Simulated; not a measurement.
# WBr6: the cell at several levels of theory, part 2 of 2

Plane waves. The steps go on from the part before.

### 3 Relaxing with r2SCAN+rVV10

Start: the result of step 2.

input.yaml

```yaml
crystal:
  lattice:
    - [3.1968167146, 1.8456829907, 5.8294362988]
    - [-3.1968167146, 1.8456829907, 5.8294362988]
    - [0.0, -3.6913659814, 5.8294362988]
  atoms:
    - { symbol: W, position: [0.0, 0.0, 0.0] }
    - { symbol: Br, position: [0.2354228139, 0.6045747257, 0.9161404154] }
    - { symbol: Br, position: [0.9161404154, 0.2354228139, 0.6045747257] }
    - { symbol: Br, position: [0.6045747257, 0.9161404154, 0.2354228139] }
    - { symbol: Br, position: [0.7645771861, 0.3954252743, 0.0838595846] }
    - { symbol: Br, position: [0.0838595846, 0.7645771861, 0.3954252743] }
    - { symbol: Br, position: [0.3954252743, 0.0838595846, 0.7645771861] }
kpoints:
  mp_grid: { grid: [4, 4, 4] }
hamiltonian:
  xc: r2scan
  dispersion: rvv10
scf:
  occupations: { method: fermi_dirac, width: 0.02 }
relax:
  f_tol: 0.005
  cell: {}
```

On the command line:

```bash
> dft run input.yaml --threads 4 --pin off --max-ram 5529MiB --backend cpu --events-out ev --progress --plain --runs-dir out
```

The program printed, shortened:

```text
Warning: RAYON_NUM_THREADS=4 ignored (pool sized by the plan → 4); use --threads N
[...]
Pseudopotentials: kind: paw
Pseudopotential: W, paw, valence charge 14, recommended cutoff 500 eV (meta_gga), W.paw
Pseudopotential: Br, paw, valence charge 7, recommended cutoff 500 eV (meta_gga), Br.paw
Functional definition: r2SCAN+rVV10
[...]
Crystal: 7 atoms, lattice volume = 206.373 Å³
Basis set: ecut = 500 eV, 5259 PW (Γ), exchange–correlation on 240×240×240 points (64 copies of the dense FFT grid, shifted against one another)
Bands: 35, of which v1, the nominal top of the filled ones, is band 28 counted from 1 (27 counted from 0)
Symmetry: 6 space group operations
Space group: R-3 (ITA 148), of the structure as read, at distance tolerance 5.9e-5 Å
k-points: 14 of 64
[...]
rVV10 density: all electrons in the spheres
[...]
  F+E_penalty+E_count = -27147.21523313 eV   max|allowed force component| = 6.026e-4 eV/Å   (the final SCF, on the basis selected at the relaxed cell)
  cell:  # Å, volume = 205.8210 Å³
    - [3.1913847567652547, 1.8425468484060885, 5.833655708068459]
    - [-3.1913847567652547, 1.8425468484060885, 5.833655708068459]
    - [-3.66840584892893e-19, -3.6850936968121766, 5.833655708068459]
  atoms:
    - { symbol: W, position: [1.913316181006752e-20, -5.838696572651888e-20, 2.8625947863016466e-20] }
    - { symbol: Br, position: [0.23536444818859859, 0.6062195194101854, 0.915534679554457] }
    - { symbol: Br, position: [0.9155346795544571, 0.2353644481885987, 0.6062195194101854] }
    - { symbol: Br, position: [0.6062195194101854, 0.915534679554457, 0.23536444818859847] }
    - { symbol: Br, position: [0.7646355518114015, 0.39378048058981485, 0.08446532044554311] }
    - { symbol: Br, position: [0.08446532044554317, 0.7646355518114016, 0.39378048058981496] }
    - { symbol: Br, position: [0.3937804805898149, 0.08446532044554317, 0.7646355518114016] }
```

It took 51 s on 4 threads of Arm Neoverse V1, shared host; peak memory 1.6 GiB.

The path of the relaxation:

| step | energy change (meV/atom) | largest force (eV/Å) | pressure (GPa) | volume (Å³/atom) |
| --- | --- | --- | --- | --- |
| 1 | 0.0 | 0.1374 | -0.62 | 29.482 |
| 2* | 1.0 | 0.2135 | 0.86 | 29.520 |
| 3 | -0.7 | 0.0173 | 0.01 | 29.355 |
| 4 | -0.8 | 0.0006 | 0.00 | 29.403 |
| 5 | -0.7 | 0.0006 | 0.00 | 29.403 |

A star marks a trial step that the optimiser took back.

The table lists every geometry solved, with passes on a fresh basis, whose energies don't compare exactly with the rows above.

|  | before | after | change |
| --- | --- | --- | --- |
| a (Å) | 6.394 | 6.383 | -0.17 % |
| c (Å) | 17.488 | 17.501 | +0.07 % |
| volume (Å³/atom) | 29.482 | 29.403 | -0.27 % |
| shortest distance (Å) | 2.467 | 2.458 | -0.40 % |
| space group | R-3 | R-3 | same |

### 4 All levels compared

What follows sums up all 2 parts.

| level | a (Å) | c (Å) | volume (Å³/atom) | space group | SCF geometries |
| --- | --- | --- | --- | --- | --- |
| PBE-D3(BJ) | 6.394 | 17.488 | 29.482 | R-3 | 6 |
| r2SCAN+rVV10 | 6.383 | 17.501 | 29.403 | R-3 | 5 |

From the start to the first minimum the volume moved by -7.2 %. r2SCAN+rVV10 gives the smallest cell and PBE-D3(BJ) the largest; they differ by 0.3 % in volume, a mean of 0.1 % in length.
